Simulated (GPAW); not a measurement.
## LiRh in GPAW: convergence with plane-wave cutoff (eV)

The system is LiRh.

```
Rh Li
1.0
     2.65230    0.00000    0.00000
    -1.32615    2.29696    0.00000
     0.00000    0.00000    4.32660
Rh Li
1 1
Direct
  0.66667 0.33333 0.00000
  0.00000 0.00000 0.50000
```

The cell comes from a database or a generator and needn't be the stable form of this composition.

* Program: GPAW 26.7.0
* Task: convergence study
* Functional: PBEsol
* Potentials or basis: PAW data sets generated in the run's folder for this functional
* Cutoff: 300 eV
* Basis: pw
* k mesh: 9 × 9 × 5
* Occupations: fermi-dirac, width 0.05 eV
* Spin: no spin polarisation

These are the settings of the first run; the series varies plane-wave cutoff (eV), with any setting tied to it.

Hardware: 1 thread of Arm Neoverse V2 (shared host).

```tsv
plane-wave cutoff (eV)	energy less the tightest run, at zero smearing (meV/atom)	pressure (GPa)	SCF cycles	CPU time (s)	peak memory (GiB)
300	138.15	-6.79	11	7.3	0.12
350	59.50	-5.39	10	7.2	0.13
400	18.63	-3.50	10	8.2	0.13
500	1.21	-2.12	10	9.4	0.13
600	0.18	-2.01	10	10	0.14
700	0.04	-2.00	10	15	0.15
800	-0.01	-2.00	10	17	0.16
1000	-0.01	-2.00	10	16	0.17
1200	0.00	-2.00	10	28	0.2
```

Against the tightest run, the energy stays within 1 meV/atom from 600 on; the pressure stays within 0.1 GPa from 600 on. The tightest run that finished is the yardstick and may itself not be fully converged.
